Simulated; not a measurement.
# AsH2 (doublet): wave-function methods side by side at angle H2–As1–H3 = 122.9°, cc-pVDZ

How much of the correlation energy of AsH2 (doublet) does each wave-function method recover here?

Method: cc-pVDZ, core rule «outside noble gas», up to 14 orbitals frozen; program: unnamed code, Gaussian basis.

To be run: UHF; CCSD(T) on ROHF; CCSD(T) on UHF; BCCD(T) on ROHF; CISD; CCSDT(Q) on ROHF; CCSDT(Q) on UHF; CASSCF and MRCISD+Q, 3 electrons in 3 orbitals; CASSCF and NEVPT2, 3 electrons in 3 orbitals; CASSCF and MRCISD+Q, 7 electrons in 6 orbitals; CASSCF and NEVPT4(SD), 7 electrons in 6 orbitals; CASSCF and NEVPT2, 7 electrons in 6 orbitals; Full CI.

11 further runs of the same task are left out: 7 that didn't finish, 4 set aside as unsound or not needed.

### 1 The system

The geometry derives from a PBE0/def2-TZVP stationary point (not a proven minimum). One angle is set to the value named; bond lengths are kept. No spin-orbit coupling is included. The filled d shell of As may be among the frozen orbitals whatever the setting's name suggests; the logs give the count.

3 atoms, charge 0, spin multiplicity 2.

Atoms are counted from 1 here; the program's logs count them from 0.

Bond lengths: As1–H2 1.526 Å, As1–H3 1.526 Å. Angles: H2–As1–H3 122.9°.

In the tables R marks a restricted open-shell determinant and U an unrestricted one; 'pair' is the active space of 3 electrons in 3 orbitals; 'valence' is the active space of 7 electrons in 6 orbitals; energies count from the table's Hartree-Fock row.

### 2 UHF

in.yaml reads:

```yaml
crystal:
  periodic: [false, false, false]
  atoms:
    - {symbol: As, position_ang: [0.000000, -0.019113, 0.000000]}
    - {symbol: H, position_ang: [0.000000, 0.710360, -1.340716]}
    - {symbol: H, position_ang: [0.000000, 0.710347, 1.340722]}
basis:
  gaussian: {orbitals: cc-pVDZ}
magnetization: {spin_polarized: true, initial_magnetization: 1}
hamiltonian: {xc: hf}
output: {orbitals: {seedname: orbitals}}
```

Launch:

```bash
$ dft run in.yaml --threads 1 --pin off --events-out ev --progress --plain --max-ram 2393MiB
```

Output:

```text
Functional definition: HF
  name "HF"
  cite "Fock, Z. Phys. 61, 126 (1930) doi:10.1007/BF01340294"
  parent pbe
  exchange = exact_x
  correlation = 0
417 factors; integrals over basis functions are off by at most 7.6e-4 eV
mean field evaluation 1: about -60824.8235 eV, gradient 6.2e0 eV
mean field evaluation 2: about -60824.8240 eV, gradient 6.2e0 eV
mean field evaluation 4: about -60825.2461 eV, gradient 5.2e-1 eV
mean field evaluation 8: about -60825.2506 eV, gradient 5.8e-6 eV
mean field -60825.25055822 eV, -2235.2867291791 hartree, gradient 1.0e-5 eV, S^2 0.762768; 0 other end points of the search recorded, 0 dependent functions left out
reference -60825.25055822 eV, -2235.2867291791 hartree; 18, 17 occupied and 19, 20 virtual orbitals, 417 factors
Total energy: -60825.25055822 eV, -2235.2867291791 hartree
```

Run time: 1 s. Hardware: 1 thread of Intel Xeon at 2.50GHz, shared host.

From the report: ⟨S²⟩ of the determinant 0.763 (pure doublet: 0.75).

### 3 CCSD(T) on ROHF

in.yaml: that of step 2 with these lines changed.

```diff
@@ -8,4 +8,4 @@
   gaussian: {orbitals: cc-pVDZ}
-magnetization: {spin_polarized: true, initial_magnetization: 1}
-hamiltonian: {xc: hf}
-output: {orbitals: {seedname: orbitals}}
+magnetization: {spin_polarized: false, initial_magnetization: 1}
+correlation: {method: ccsd_t, electrons: outside_noble_gas}
+output: {forces: true}
```

The command is unchanged.

Output:

```text
Functional definition: HF
  name "HF"
  cite "Fock, Z. Phys. 61, 126 (1930) doi:10.1007/BF01340294"
  parent pbe
  exchange = exact_x
  correlation = 0
417 factors; integrals over basis functions are off by at most 7.6e-4 eV
mean field evaluation 1: about -60824.8131 eV, gradient 7.7e0 eV
mean field evaluation 2: about -60824.8133 eV, gradient 7.7e0 eV
mean field evaluation 4: about -60825.1383 eV, gradient 4.5e-1 eV
mean field evaluation 8: about -60825.1395 eV, gradient 2.4e-6 eV
mean field evaluation 16: about -60825.1394 eV, gradient 9.7e-2 eV
mean field evaluation 32: about -60823.2093 eV, gradient 1.3e-4 eV
mean field -60825.13951438 eV, -2235.2826483932 hartree, gradient 8.1e-7 eV, S^2 0.750000; 3 other end points of the search recorded, 0 dependent functions left out
determinant -60825.13951438 eV, -2235.2826483932 hartree, with singles and doubles -60828.59107744 eV, -2235.4094909961 hartree
determinant -60823.20927713 eV, -2235.2117134824 hartree, with singles and doubles -60826.66099913 eV, -2235.3385619263 hartree
14 core orbitals not correlated: weight in the atoms' cores, before any rotation towards them, 1.000 or more for the frozen orbitals, at most 0.000 for the correlated occupied ones
reference -60825.13951438 eV, -2235.2826483932 hartree; 4, 3 occupied and 19, 20 virtual orbitals, 417 factors
second order -2.72710935 eV of doubles, -0.06342277 eV of singles
cycle   1  -3.45166588 eV  change   -1.0e-4 eV  update   2.7e-4
cycle   2  -3.45173569 eV  change   -7.0e-5 eV  update   1.7e-4
cycle   3  -3.45172157 eV  change    1.4e-5 eV  update   4.8e-5
cycle   4  -3.45171357 eV  change    8.0e-6 eV  update   2.2e-5
cycle   5  -3.45173426 eV  change   -2.1e-5 eV  update   8.2e-6
cycle   6  -3.45173701 eV  change   -2.7e-6 eV  update   2.9e-6
cycle   7  -3.45173353 eV  change    3.5e-6 eV  update   9.6e-7
cycle   8  -3.45173295 eV  change    5.7e-7 eV  update   1.7e-7
perturbative correction -0.07160286 eV, -0.0026313564 hartree
the calculation of the forces begins
Total energy: -60828.66285019 eV, -2235.4121285959 hartree
Atom 0 at     0.000000    -0.019113     0.000000 Å, force    -0.000000    -2.711077    -0.000013 eV/Å
Atom 1 at     0.000000     0.710360    -1.340716 Å, force     0.000000     1.355536     0.567285 eV/Å
Atom 2 at     0.000000     0.710347     1.340722 Å, force     0.000000     1.355541    -0.567272 eV/Å
Dipole moment:     0.000000     0.179741     0.000001 e Å
```

Wall time 4.3 s (1 thread of Intel Xeon at 2.50GHz, shared host).

From the report: correlation -3.5233 eV; T1 0.017; largest double amplitude 0.06.

### 4 CCSD(T) on UHF

in.yaml: that of step 3 with these lines changed.

```diff
@@ -8,3 +8,3 @@
   gaussian: {orbitals: cc-pVDZ}
-magnetization: {spin_polarized: false, initial_magnetization: 1}
+magnetization: {spin_polarized: true, initial_magnetization: 1}
 correlation: {method: ccsd_t, electrons: outside_noble_gas}
```

The command is unchanged.

Output:

```text
Functional definition: HF
  name "HF"
  cite "Fock, Z. Phys. 61, 126 (1930) doi:10.1007/BF01340294"
  parent pbe
  exchange = exact_x
  correlation = 0
417 factors; integrals over basis functions are off by at most 7.6e-4 eV
mean field evaluation 1: about -60824.8235 eV, gradient 6.2e0 eV
mean field evaluation 2: about -60824.8240 eV, gradient 6.2e0 eV
mean field evaluation 4: about -60825.2461 eV, gradient 5.2e-1 eV
mean field evaluation 8: about -60825.2506 eV, gradient 1.1e-6 eV
mean field evaluation 16: about -60823.2017 eV, gradient 2.7e0 eV
mean field evaluation 32: about -60823.3201 eV, gradient 3.8e-2 eV
mean field -60825.25055822 eV, -2235.2867291791 hartree, gradient 8.5e-6 eV, S^2 0.762768; 1 other end points of the search recorded, 0 dependent functions left out
determinant -60825.25055822 eV, -2235.2867291791 hartree, with singles and doubles -60828.59617540 eV, -2235.4096783425 hartree
determinant -60823.32014247 eV, -2235.2157877086 hartree, with singles and doubles -60826.66511528 eV, -2235.3387131923 hartree
14 core orbitals not correlated: weight in the atoms' cores, before any rotation towards them, 1.000 or more for the frozen orbitals, at most 0.000 for the correlated occupied ones
reference -60825.25055822 eV, -2235.2867291791 hartree; 4, 3 occupied and 19, 20 virtual orbitals, 417 factors
second order -2.67432458 eV of doubles, -0.00000000 eV of singles
cycle   1  -3.34568487 eV  change   -6.8e-5 eV  update   2.7e-4
cycle   2  -3.34574081 eV  change   -5.6e-5 eV  update   1.8e-4
cycle   3  -3.34573251 eV  change    8.3e-6 eV  update   4.3e-5
cycle   4  -3.34572838 eV  change    4.1e-6 eV  update   2.0e-5
cycle   5  -3.34574588 eV  change   -1.7e-5 eV  update   7.8e-6
cycle   6  -3.34574753 eV  change   -1.7e-6 eV  update   2.8e-6
cycle   7  -3.34574417 eV  change    3.4e-6 eV  update   8.0e-7
perturbative correction -0.06950191 eV, -0.0025541481 hartree
the calculation of the forces begins
Total energy: -60828.66580430 eV, -2235.4122371576 hartree
Atom 0 at     0.000000    -0.019113     0.000000 Å, force    -0.000000    -2.710471    -0.000013 eV/Å
Atom 1 at     0.000000     0.710360    -1.340716 Å, force    -0.000000     1.355233     0.567716 eV/Å
Atom 2 at     0.000000     0.710347     1.340722 Å, force     0.000000     1.355238    -0.567703 eV/Å
Dipole moment:    -0.000000     0.179773     0.000001 e Å
```

It took 3.7 s on 1 thread of Intel Xeon at 2.50GHz, shared host.

From the report: ⟨S²⟩ of the determinant 0.763 (pure doublet: 0.75); correlation -3.4152 eV; T1 0.011; largest double amplitude 0.06.

### 5 BCCD(T) on ROHF

in.yaml: that of step 4 with these lines changed.

```diff
@@ -8,4 +8,3 @@
   gaussian: {orbitals: cc-pVDZ}
-magnetization: {spin_polarized: true, initial_magnetization: 1}
-correlation: {method: ccsd_t, electrons: outside_noble_gas}
-output: {forces: true}
+magnetization: {spin_polarized: false, initial_magnetization: 1}
+correlation: {method: bccd_t, electrons: outside_noble_gas}
```

Launched as before.

Output:

```text
Functional definition: HF
  name "HF"
  cite "Fock, Z. Phys. 61, 126 (1930) doi:10.1007/BF01340294"
  parent pbe
  exchange = exact_x
  correlation = 0
417 factors; integrals over basis functions are off by at most 7.6e-4 eV
mean field evaluation 1: about -60824.8131 eV, gradient 7.7e0 eV
mean field evaluation 2: about -60824.8133 eV, gradient 7.7e0 eV
mean field evaluation 4: about -60825.1383 eV, gradient 4.5e-1 eV
mean field evaluation 8: about -60825.1395 eV, gradient 2.4e-6 eV
mean field evaluation 16: about -60825.1394 eV, gradient 9.7e-2 eV
mean field evaluation 32: about -60823.2093 eV, gradient 1.3e-4 eV
mean field -60825.13951438 eV, -2235.2826483932 hartree, gradient 8.1e-7 eV, S^2 0.750000; 3 other end points of the search recorded, 0 dependent functions left out
determinant -60825.13951438 eV, -2235.2826483932 hartree, with singles and doubles -60828.59107744 eV, -2235.4094909961 hartree
determinant -60823.20927713 eV, -2235.2117134824 hartree, with singles and doubles -60826.66099913 eV, -2235.3385619263 hartree
14 core orbitals not correlated: weight in the atoms' cores, before any rotation towards them, 1.000 or more for the frozen orbitals, at most 0.000 for the correlated occupied ones
reference -60825.13951438 eV, -2235.2826483932 hartree; 4, 3 occupied and 19, 20 virtual orbitals, 417 factors
second order -2.72710935 eV of doubles, -0.06342277 eV of singles
cycle   1  -3.45211814 eV  change   -5.6e-4 eV  update   2.1e-3
cycle   2  -3.45141997 eV  change    7.0e-4 eV  update   9.3e-4
cycle   3  -3.45104909 eV  change    3.7e-4 eV  update   4.8e-4
cycle   4  -3.45111934 eV  change   -7.0e-5 eV  update   1.7e-4
cycle   5  -3.45111978 eV  change   -4.4e-7 eV  update   6.2e-5
cycle   6  -3.45112665 eV  change   -6.9e-6 eV  update   2.1e-5
cycle   7  -3.45112850 eV  change   -1.8e-6 eV  update   7.8e-6
perturbative correction -0.07230831 eV, -0.0026572815 hartree
Total energy: -60828.66295120 eV, -2235.4121323078 hartree
```

Wall time 3 s (1 thread of Intel Xeon at 2.50GHz, shared host).

From the report: correlation -3.5234 eV; largest double amplitude 0.06.

### 6 CISD

in.yaml: that of step 5 with these lines changed.

```diff
@@ -9,2 +9,2 @@
 magnetization: {spin_polarized: false, initial_magnetization: 1}
-correlation: {method: bccd_t, electrons: outside_noble_gas}
+correlation: {active_space: {ras: {orbitals: [3, 1, 19], electrons: 7, max_holes: 2, max_particles: 2}, fixed_orbitals: true}}
```

Launched as before.

Output:

```text
Functional definition: HF
  name "HF"
  cite "Fock, Z. Phys. 61, 126 (1930) doi:10.1007/BF01340294"
  parent pbe
  exchange = exact_x
  correlation = 0
417 factors; integrals over basis functions are off by at most 7.6e-4 eV
mean field evaluation 1: about -60824.8131 eV, gradient 7.7e0 eV
mean field evaluation 2: about -60824.8133 eV, gradient 7.7e0 eV
mean field evaluation 4: about -60825.1383 eV, gradient 4.5e-1 eV
mean field evaluation 8: about -60825.1395 eV, gradient 2.4e-6 eV
mean field evaluation 16: about -60824.9492 eV, gradient 2.9e0 eV
mean field -60825.13951438 eV, -2235.2826483932 hartree, gradient 8.1e-7 eV, S^2 0.750000; 2 other end points of the search recorded, 0 dependent functions left out
reference -60825.13951438 eV, -2235.2826483932 hartree; 18, 17 occupied and 19, 20 virtual orbitals, 417 factors
state -60828.45423021 eV, -2235.4044619532 hartree
Total energy: -60828.45423021 eV, -2235.4044619532 hartree
```

It took 2 s on 1 thread of Intel Xeon at 2.50GHz, shared host.

From the report: 2,505 determinants.

### 7 CCSDT(Q) on ROHF

in.yaml: that of step 6 with these lines changed.

```diff
@@ -9,2 +9,2 @@
 magnetization: {spin_polarized: false, initial_magnetization: 1}
-correlation: {active_space: {ras: {orbitals: [3, 1, 19], electrons: 7, max_holes: 2, max_particles: 2}, fixed_orbitals: true}}
+correlation: {method: ccsdt_q, electrons: outside_noble_gas}
```

The command is unchanged.

Output:

```text
Functional definition: HF
  name "HF"
  cite "Fock, Z. Phys. 61, 126 (1930) doi:10.1007/BF01340294"
  parent pbe
  exchange = exact_x
  correlation = 0
704 factors; integrals over basis functions are off by at most 9.2e-8 eV
mean field evaluation 1: about -60824.8045 eV, gradient 7.6e0 eV
mean field evaluation 2: about -60824.8119 eV, gradient 7.7e0 eV
mean field evaluation 4: about -60825.1381 eV, gradient 4.6e-1 eV
mean field evaluation 8: about -60825.1396 eV, gradient 1.9e-4 eV
mean field evaluation 16: about -60823.9311 eV, gradient 6.7e0 eV
mean field evaluation 32: about -60823.2093 eV, gradient 7.5e-4 eV
mean field -60825.13955979 eV, -2235.2826500619 hartree, gradient 1.5e-6 eV, S^2 0.750000; 3 other end points of the search recorded, 0 dependent functions left out
determinant -60825.13955979 eV, -2235.2826500619 hartree, with singles and doubles -60828.59112927 eV, -2235.4094929006 hartree
determinant -60823.20932341 eV, -2235.2117151835 hartree, with singles and doubles -60826.66105322 eV, -2235.3385639141 hartree
14 core orbitals not correlated: weight in the atoms' cores, before any rotation towards them, 1.000 or more for the frozen orbitals, at most 0.000 for the correlated occupied ones
reference -60825.13955979 eV, -2235.2826500619 hartree; 4, 3 occupied and 19, 20 virtual orbitals, 704 factors
second order -2.72713131 eV of doubles, -0.06342269 eV of singles
cycle   1  -3.27333919 eV  change   -4.8e-1 eV  update   5.6e-2
cycle   2  -3.52006103 eV  change   -2.5e-1 eV  update   2.3e-2
cycle   3  -3.53461998 eV  change   -1.5e-2 eV  update   6.7e-3
cycle   4  -3.53886695 eV  change   -4.2e-3 eV  update   3.1e-3
cycle   5  -3.53804220 eV  change    8.2e-4 eV  update   1.3e-3
cycle   6  -3.53810677 eV  change   -6.5e-5 eV  update   6.2e-4
cycle   7  -3.53856208 eV  change   -4.6e-4 eV  update   3.2e-4
cycle   8  -3.53848437 eV  change    7.8e-5 eV  update   1.5e-4
cycle   9  -3.53842905 eV  change    5.5e-5 eV  update   6.8e-5
cycle  10  -3.53847079 eV  change   -4.2e-5 eV  update   2.2e-5
cycle  11  -3.53848330 eV  change   -1.3e-5 eV  update   8.7e-6
cycle  12  -3.53848028 eV  change    3.0e-6 eV  update   3.2e-6
cycle  13  -3.53847637 eV  change    3.9e-6 eV  update   1.2e-6
cycle  14  -3.53847616 eV  change    2.1e-7 eV  update   3.9e-7
perturbative correction -0.00266581 eV, -0.0000979666 hartree
Total energy: -60828.68070176 eV, -2235.4127846290 hartree
```

Wall time 10 s (1 thread of Intel Xeon at 2.50GHz, shared host).

From the report: correlation -3.5411 eV; T1 0.017; largest double amplitude 0.06.

### 8 CCSDT(Q) on UHF

in.yaml: that of step 7 with these lines changed.

```diff
@@ -8,3 +8,3 @@
   gaussian: {orbitals: cc-pVDZ}
-magnetization: {spin_polarized: false, initial_magnetization: 1}
+magnetization: {spin_polarized: true, initial_magnetization: 1}
 correlation: {method: ccsdt_q, electrons: outside_noble_gas}
```

Launched as before.

Output:

```text
Functional definition: HF
  name "HF"
  cite "Fock, Z. Phys. 61, 126 (1930) doi:10.1007/BF01340294"
  parent pbe
  exchange = exact_x
  correlation = 0
704 factors; integrals over basis functions are off by at most 9.2e-8 eV
mean field evaluation 1: about -60824.8149 eV, gradient 6.2e0 eV
mean field evaluation 2: about -60824.8225 eV, gradient 6.2e0 eV
mean field evaluation 4: about -60825.2458 eV, gradient 5.2e-1 eV
mean field evaluation 8: about -60825.2506 eV, gradient 1.1e-3 eV
mean field evaluation 16: about -60825.2506 eV, gradient 3.8e-6 eV
mean field evaluation 32: about -60823.3110 eV, gradient 6.5e-1 eV
mean field -60825.25060351 eV, -2235.2867308432 hartree, gradient 3.8e-6 eV, S^2 0.762768; 1 other end points of the search recorded, 0 dependent functions left out
determinant -60825.25060351 eV, -2235.2867308432 hartree, with singles and doubles -60828.59622741 eV, -2235.4096802538 hartree
determinant -60823.32018932 eV, -2235.2157894303 hartree, with singles and doubles -60826.66516887 eV, -2235.3387151613 hartree
14 core orbitals not correlated: weight in the atoms' cores, before any rotation towards them, 1.000 or more for the frozen orbitals, at most 0.000 for the correlated occupied ones
reference -60825.25060351 eV, -2235.2867308432 hartree; 4, 3 occupied and 19, 20 virtual orbitals, 704 factors
second order -2.67434629 eV of doubles, -0.00000000 eV of singles
cycle   1  -3.15499687 eV  change   -4.8e-1 eV  update   5.7e-2
cycle   2  -3.41131683 eV  change   -2.6e-1 eV  update   2.4e-2
cycle   3  -3.42676218 eV  change   -1.5e-2 eV  update   6.9e-3
cycle   4  -3.43069461 eV  change   -3.9e-3 eV  update   3.1e-3
cycle   5  -3.42998208 eV  change    7.1e-4 eV  update   1.2e-3
cycle   6  -3.43007446 eV  change   -9.2e-5 eV  update   6.0e-4
cycle   7  -3.43051406 eV  change   -4.4e-4 eV  update   3.2e-4
cycle   8  -3.43045216 eV  change    6.2e-5 eV  update   1.5e-4
cycle   9  -3.43039807 eV  change    5.4e-5 eV  update   6.8e-5
cycle  10  -3.43043856 eV  change   -4.0e-5 eV  update   2.4e-5
cycle  11  -3.43045191 eV  change   -1.3e-5 eV  update   1.0e-5
cycle  12  -3.43044905 eV  change    2.9e-6 eV  update   3.8e-6
cycle  13  -3.43044443 eV  change    4.6e-6 eV  update   1.3e-6
cycle  14  -3.43044414 eV  change    2.8e-7 eV  update   4.1e-7
perturbative correction -0.00261967 eV, -0.0000962709 hartree
Total energy: -60828.68366731 eV, -2235.4128936111 hartree
```

It took 9 s on 1 thread of Intel Xeon at 2.50GHz, shared host.

From the report: ⟨S²⟩ of the determinant 0.763 (pure doublet: 0.75); correlation -3.4331 eV; T1 0.011; largest double amplitude 0.06.

### 9 CASSCF and MRCISD+Q, 3 electrons in 3 orbitals

in.yaml: that of step 8 with these lines changed.

```diff
@@ -8,3 +8,3 @@
   gaussian: {orbitals: cc-pVDZ}
-magnetization: {spin_polarized: true, initial_magnetization: 1}
-correlation: {method: ccsdt_q, electrons: outside_noble_gas}
+magnetization: {spin_polarized: false, initial_magnetization: 1}
+correlation: {method: fic_mrcisd_q, electrons: outside_noble_gas, active_space: {window: {electrons: 3, orbitals: 3}}}
```

Same command.

Output:

```text
Functional definition: HF
  name "HF"
  cite "Fock, Z. Phys. 61, 126 (1930) doi:10.1007/BF01340294"
  parent pbe
  exchange = exact_x
  correlation = 0
417 factors; integrals over basis functions are off by at most 7.6e-4 eV
mean field evaluation 1: about -60824.8131 eV, gradient 7.7e0 eV
mean field evaluation 2: about -60824.8133 eV, gradient 7.7e0 eV
mean field evaluation 4: about -60825.1383 eV, gradient 4.5e-1 eV
mean field evaluation 8: about -60825.1395 eV, gradient 2.4e-6 eV
mean field evaluation 16: about -60824.9492 eV, gradient 2.9e0 eV
mean field -60825.13951438 eV, -2235.2826483932 hartree, gradient 8.1e-7 eV, S^2 0.750000; 2 other end points of the search recorded, 0 dependent functions left out
reference -60825.13951438 eV, -2235.2826483932 hartree; 18, 17 occupied and 19, 20 virtual orbitals, 417 factors
state -60825.61238585 eV, -2235.3000260993 hartree
contracted CI cycle   1: correlation 0.00000000 eV, 0.0000000000 hartree, residual 1.24e1 eV
contracted CI cycle   2: correlation -2.78697085 eV, -0.1024192897 hartree, residual 2.21e0 eV
contracted CI cycle   3: correlation -2.88851141 eV, -0.1061508363 hartree, residual 6.43e-1 eV
contracted CI cycle   4: correlation -2.89739815 eV, -0.1064774182 hartree, residual 2.15e-1 eV
contracted CI cycle   5: correlation -2.89837638 eV, -0.1065133674 hartree, residual 8.16e-2 eV
contracted CI cycle   6: correlation -2.89853625 eV, -0.1065192426 hartree, residual 3.33e-2 eV
contracted CI cycle   7: correlation -2.89856049 eV, -0.1065201333 hartree, residual 1.21e-2 eV
contracted CI cycle   8: correlation -2.89856358 eV, -0.1065202470 hartree, residual 4.19e-3 eV
contracted CI cycle   9: correlation -2.89856396 eV, -0.1065202607 hartree, residual 1.30e-3 eV
state -60825.61238585 eV, -2235.3000260993 hartree; corrected -60828.69984679 eV, -2235.4134881958 hartree
Total energy: -60828.69984679 eV, -2235.4134881958 hartree
```

Run time: 3.6 s. Hardware: 1 thread of Intel Xeon at 2.50GHz, shared host.

From the report: 5 determinants; active occupations 1.97, 1.00, 0.03.

### 10 CASSCF and NEVPT2, 3 electrons in 3 orbitals

in.yaml: that of step 9 with these lines changed.

```diff
@@ -9,2 +9,2 @@
 magnetization: {spin_polarized: false, initial_magnetization: 1}
-correlation: {method: fic_mrcisd_q, electrons: outside_noble_gas, active_space: {window: {electrons: 3, orbitals: 3}}}
+correlation: {method: sc_nevpt2, electrons: outside_noble_gas, active_space: {window: {electrons: 3, orbitals: 3}}}
```

Launched as before.

Output:

```text
Functional definition: HF
  name "HF"
  cite "Fock, Z. Phys. 61, 126 (1930) doi:10.1007/BF01340294"
  parent pbe
  exchange = exact_x
  correlation = 0
417 factors; integrals over basis functions are off by at most 7.6e-4 eV
mean field evaluation 1: about -60824.8131 eV, gradient 7.7e0 eV
mean field evaluation 2: about -60824.8133 eV, gradient 7.7e0 eV
mean field evaluation 4: about -60825.1383 eV, gradient 4.5e-1 eV
mean field evaluation 8: about -60825.1395 eV, gradient 2.4e-6 eV
mean field evaluation 16: about -60824.9492 eV, gradient 2.9e0 eV
mean field -60825.13951438 eV, -2235.2826483932 hartree, gradient 8.1e-7 eV, S^2 0.750000; 2 other end points of the search recorded, 0 dependent functions left out
reference -60825.13951438 eV, -2235.2826483932 hartree; 18, 17 occupied and 19, 20 virtual orbitals, 417 factors
state -60825.61238585 eV, -2235.3000260993 hartree
state -60825.61238585 eV, -2235.3000260993 hartree; corrected -60827.97526843 eV, -2235.3868604322 hartree
Total energy: -60827.97526843 eV, -2235.3868604322 hartree
```

It took 3.2 s on 1 thread of Intel Xeon at 2.50GHz, shared host.

From the report: 5 determinants; active occupations 1.97, 1.00, 0.03.

(Part 1 of 2 ends here.)
